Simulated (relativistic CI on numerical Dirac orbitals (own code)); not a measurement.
# Md XXX (Md²⁹⁺): levels and lines, part 2 of 2

Aim: the low levels of Md²⁹⁺, their labels and the strongest lines; further runs change one setting each.

Calculated with an in-house relativistic CI code, version 4; Dirac-Coulomb-Breit CI, KLI orbitals optimised for each configuration. Earlier steps stand in the parts before.

### Step 3. Without configuration mixing

The run's settings:

```ini
atom Md  Z=101  charge=29  electrons=72
nucleus A=258  rms_radius_fm=5.8921
hamiltonian dirac-coulomb  breit=on  qed=on  c_scale=1
orbitals kli  potential=per-configuration
slater_scale 1
correlation none
mixing off
configurations
  [Xe] 4f14 5d4
  [Xe] 4f14 5d3 5f
  [Kr] 4d10 4f14 5s2 5p5 5d5
  [Xe] 4f14 5d3 6s
  [Xe] 4f14 5d3 5g
  [Kr] 4d10 4f14 5s 5p6 5d5
  [Kr] 4d10 4f14 5s2 5p5 5d4 5f
  [Xe] 4f14 5d3 6p
  [Xe] 4f14 5d2 5f 6s
  [Kr] 4d10 4f14 5s2 5p5 5d4 5g
  [Kr] 4d10 4f14 5s 5p6 5d4 5f
  [Xe] 4f14 5d2 6s 6p
  [Xe] 4f14 5d3 6d
  [Kr] 4d10 4f14 5s2 5p5 5d4 6s
  [Xe] 4f14 5d3 6f
  [Xe] 4f14 5d3 7s
  [Xe] 4f14 5d3 7p
  [Xe] 4f14 5d2 6s2
  [Xe] 4f14 5d 5f 6s2
  [Xe] 4f14 5d 5g 6s2
  [Kr] 4d10 4f14 5s2 5p5 5d2 5f 6s2
  [Kr] 4d10 4f14 5p6 5d6
  [Kr] 4d10 4f14 5p5 5d7
  [Kr] 4d10 4f14 5p5 5d6 5f
end
```

Result record:

```text
status: converged
levels [i, E_cm, J2, conf, term, w_term, w_jj]:
  - [0, 0, 0, "5s2 5p6 5d4", "3P", 0.6004, 0.9886]
  - [1, 140273.59, 2, "5s2 5p6 5d4", "5D", 0.577, 0.9899]
  - [2, 171174.93, 8, "5s2 5p6 5d4", "3F", 0.2813, 0.989]
  - [3, 175735.8, 4, "5s2 5p6 5d4", "5D", 0.339, 0.9457]
  - [4, 183549.85, 6, "5s2 5p6 5d4", "3F", 0.3032, 0.9609]
  - [5, 302014.52, 0, "5s2 5p6 5d4", "5D", 0.6656, 0.9824]
  - [6, 303438.85, 4, "5s2 5p6 5d4", "5D", 0.5281, 0.9567]
  - [7, 310684.29, 8, "5s2 5p6 5d4", "3H", 0.4003, 0.9845]
  - [8, 313643.12, 6, "5s2 5p6 5d4", "5D", 0.4894, 0.9497]
  - [9, 325087.8, 10, "5s2 5p6 5d4", "3H", 0.6685, 0.9991]
  - [10, 333831.06, 12, "5s2 5p6 5d4", "1I", 0.5339, 0.9956]
  - [11, 333980.18, 2, "5s2 5p6 5d4", "3D", 0.4191, 0.9692]
  - "... 388 more rows left out ..."
n_levels_all: 9729
total_energy [Ha]: -35358.880006
configurations [conf, odd, states, E_av_cm, breit_Ha, qed_Ha, corr_Ha]:
  - ["5s2 5p6 5d4", 0, 210, 408914, 53.05, 38.14, "-"]
  - ["5s2 5p6 5d3 5f", 1, 1680, 1.8115e+06, 53.04, 38.14, "-"]
  - ["5s2 5p5 5d5", 1, 1512, 1.91821e+06, 53.02, 38.13, "-"]
  - ["5s2 5p6 5d3 6s", 0, 240, 1.95706e+06, 53.06, 38.16, "-"]
  - ["5s2 5p6 5d3 5g", 0, 2160, 3.07824e+06, 53.03, 38.14, "-"]
  - ["5s 5p6 5d5", 0, 504, 3.30927e+06, 53.02, 38.1, "-"]
  - ["5s2 5p5 5d4 5f", 0, 17640, 3.30838e+06, 53, 38.13, "-"]
  - ["5s2 5p6 5d3 6p", 1, 720, 2.5428e+06, 53.06, 38.15, "-"]
  - ["5s2 5p6 5d2 5f 6s", 1, 1260, 3.37026e+06, 53.04, 38.16, "-"]
  - ["5s2 5p5 5d4 5g", 1, 22680, 4.57802e+06, 53, 38.14, "-"]
  - ["5s 5p6 5d4 5f", 1, 5880, 4.70374e+06, 53, 38.1, "-"]
  - ["5s2 5p6 5d2 6s 6p", 1, 540, 4.10385e+06, 53.06, 38.17, "-"]
  - ["5s2 5p6 5d3 6d", 0, 1200, 3.21765e+06, 53.04, 38.14, "-"]
  - ["5s2 5p5 5d4 6s", 1, 2520, 3.46265e+06, 53.02, 38.16, "-"]
  - "... 10 more rows left out ..."
```

It took 17 s on 1 thread of Arm Neoverse V1, shared host.

How the levels moved (cm⁻¹, from the main run's lowest level):

```
                         level  main run    shift
       5d4 [5d3/2^3 5d5/2] J=1    139225  +1048.9
       5d4 [5d3/2^3 5d5/2] J=4    168001  +3173.7
       5d4 [5d3/2^3 5d5/2] J=2    173527  +2209.2
       5d4 [5d3/2^3 5d5/2] J=3    180487  +3062.6
     5d4 [5d3/2^2 5d5/2^2] J=0    300842  +1172.1
     5d4 [5d3/2^2 5d5/2^2] J=2    301121  +2317.5
     5d4 [5d3/2^2 5d5/2^2] J=4    307202  +3482.3
     5d4 [5d3/2^2 5d5/2^2] J=3    310060  +3583.5
     5d4 [5d3/2^2 5d5/2^2] J=5    319973  +5114.4
     5d4 [5d3/2^2 5d5/2^2] J=6    327776  +6055.1
     5d4 [5d3/2^2 5d5/2^2] J=1    331022  +2957.8
5d4 [5d3/2^2 5d5/2^2] J=3 (ii)    338228  +4395.5
```

### Step 4. One common potential

Settings: those of step 3 with these lines changed.

```diff
@@ -3,6 +3,6 @@
 hamiltonian dirac-coulomb  breit=on  qed=on  c_scale=1
-orbitals kli  potential=per-configuration
+orbitals kli  potential=mean
 slater_scale 1
 correlation none
-mixing off
+mixing on
 configurations
```

Result record:

```text
status: converged
levels [i, E_cm, J2, conf, term, w_term, w_jj]:
  - [0, 0, 0, "5s2 5p6 5d4", "3P", 0.5932, 0.9788]
  - [1, 139186.61, 2, "5s2 5p6 5d4", "5D", 0.5771, 0.9803]
  - [2, 167958.11, 8, "5s2 5p6 5d4", "3F", 0.2755, 0.9801]
  - [3, 173483.35, 4, "5s2 5p6 5d4", "5D", 0.3342, 0.9386]
  - [4, 180443.36, 6, "5s2 5p6 5d4", "3F", 0.2948, 0.954]
  - [5, 300766.92, 0, "5s2 5p6 5d4", "5D", 0.6537, 0.9735]
  - [6, 301043.09, 4, "5s2 5p6 5d4", "5D", 0.5281, 0.9491]
  - [7, 307121.06, 8, "5s2 5p6 5d4", "3H", 0.3969, 0.9772]
  - [8, 309979.93, 6, "5s2 5p6 5d4", "5D", 0.4828, 0.9448]
  - [9, 319889.88, 10, "5s2 5p6 5d4", "3H", 0.6626, 0.9895]
  - [10, 327690.16, 12, "5s2 5p6 5d4", "1I", 0.534, 0.9865]
  - [11, 330941.51, 2, "5s2 5p6 5d4", "3D", 0.4228, 0.9637]
  - [12, 338146.28, 6, "5s2 5p6 5d4", "3F", 0.4444, 0.9725]
  - [13, 340642.85, 8, "5s2 5p6 5d4", "3G", 0.531, 0.9784]
  - [14, 344174.66, 4, "5s2 5p6 5d4", "3F", 0.3315, 0.9717]
  - [15, 376134.32, 4, "5s2 5p6 5d4", "3F", 0.4984, 0.9702]
  - "... 384 more rows left out ..."
n_levels_all: 9729
total_energy [Ha]: -35358.988472
configurations [conf, odd, states, E_av_cm, breit_Ha, qed_Ha, corr_Ha]:
  - ["5s2 5p6 5d4", 0, 210, 433515, 53.06, 38.14, "-"]
  - ["5s2 5p6 5d3 5f", 1, 1680, 1.83489e+06, 53.03, 38.14, "-"]
  - ["5s2 5p5 5d5", 1, 1512, 1.94171e+06, 53.02, 38.13, "-"]
  - ["5s2 5p6 5d3 6s", 0, 240, 1.97996e+06, 53.05, 38.16, "-"]
  - ["5s2 5p6 5d3 5g", 0, 2160, 3.10031e+06, 53.02, 38.14, "-"]
  - ["5s 5p6 5d5", 0, 504, 3.33235e+06, 53.02, 38.1, "-"]
  - ["5s2 5p5 5d4 5f", 0, 17640, 3.33083e+06, 53, 38.13, "-"]
  - ["5s2 5p6 5d3 6p", 1, 720, 2.56592e+06, 53.05, 38.15, "-"]
  - ["5s2 5p6 5d2 5f 6s", 1, 1260, 3.39242e+06, 53.02, 38.16, "-"]
  - ["5s2 5p5 5d4 5g", 1, 22680, 4.59951e+06, 52.98, 38.13, "-"]
  - ["5s 5p6 5d4 5f", 1, 5880, 4.72595e+06, 52.99, 38.09, "-"]
  - ["5s2 5p6 5d2 6s 6p", 1, 540, 4.12784e+06, 53.04, 38.17, "-"]
  - ["5s2 5p6 5d3 6d", 0, 1200, 3.24127e+06, 53.03, 38.14, "-"]
  - ["5s2 5p5 5d4 6s", 1, 2520, 3.48526e+06, 53.01, 38.15, "-"]
  - "... 10 more rows left out ..."
```

Wall time 16 s (1 thread of Arm Neoverse V1, shared host).

Shifts of the excitation energies against the main run, counted from its lowest level (cm⁻¹):

| level | main run | shift |
| --- | --- | --- |
| 5d4 [5d3/2^3 5d5/2] J=1 | 139225 | -38.1 |
| 5d4 [5d3/2^3 5d5/2] J=4 | 168001 | -43.2 |
| 5d4 [5d3/2^3 5d5/2] J=2 | 173527 | -43.3 |
| 5d4 [5d3/2^3 5d5/2] J=3 | 180487 | -43.9 |
| 5d4 [5d3/2^2 5d5/2^2] J=0 | 300842 | -75.5 |
| 5d4 [5d3/2^2 5d5/2^2] J=2 | 301121 | -78.3 |
| 5d4 [5d3/2^2 5d5/2^2] J=4 | 307202 | -81.0 |
| 5d4 [5d3/2^2 5d5/2^2] J=3 | 310060 | -79.7 |
| 5d4 [5d3/2^2 5d5/2^2] J=5 | 319973 | -83.5 |
| 5d4 [5d3/2^2 5d5/2^2] J=6 | 327776 | -85.8 |
| 5d4 [5d3/2^2 5d5/2^2] J=1 | 331022 | -80.9 |
| 5d4 [5d3/2^2 5d5/2^2] J=3 (ii) | 338228 | -81.9 |

### Step 5. What each setting moved

This closing draws on all 2 parts.

| run | time | mean size of shift, levels followed (cm⁻¹) | lowest level | ionisation energy (eV) |
| --- | --- | --- | --- | --- |
| main run | 18 s | 0 | 5d4 [5d3/2^4] J=0 | 884.73 |
| without configuration mixing | 17 s | 3214 | 5d4 [5d3/2^4] J=0 | - |
| one common potential | 16 s | 67.9 | 5d4 [5d3/2^4] J=0 | - |

The tabulated theoretical ionisation energy (NIST) is 885 eV.

### Step 6. Outcome

| quantity | value |
| --- | --- |
| lowest level | 5d4 [5d3/2^4] J=0 |
| first excitation | 5d4 [5d3/2^3 5d5/2] J=1, 139225 cm⁻¹ |
| lowest level of the other parity | 5p5 5d5 [5p3/2^3 5d5/2] J=4°, 148.28 eV |
| levels in the model | 9729 |
| fastest E1 line (by rate) to the lowest level among the lowest 400 of 9729 levels | 6.071 nm, from 5d3 5f [5d3/2^3 5f5/2] J=1° |
| ionisation energy | 884.73 eV |
| ionisation energy, tabulated theoretical (NIST) | 885 eV |

The lowest level is 5d4 [5d3/2^4] J=0, 59 % pure in LS and 98 % in jj coupling; over the low levels the means are 47 and 97 %, so jj coupling describes them better. The ionisation energy agrees with the tabulated theoretical value within its uncertainty of 4 eV. Of the changes tried, the run «without configuration mixing» moves the low levels most, by 3214 cm⁻¹ on average. NIST names this ground level 5D0; the leading computed term differs because terms mix. Lifetimes count radiative decay inside the model alone.
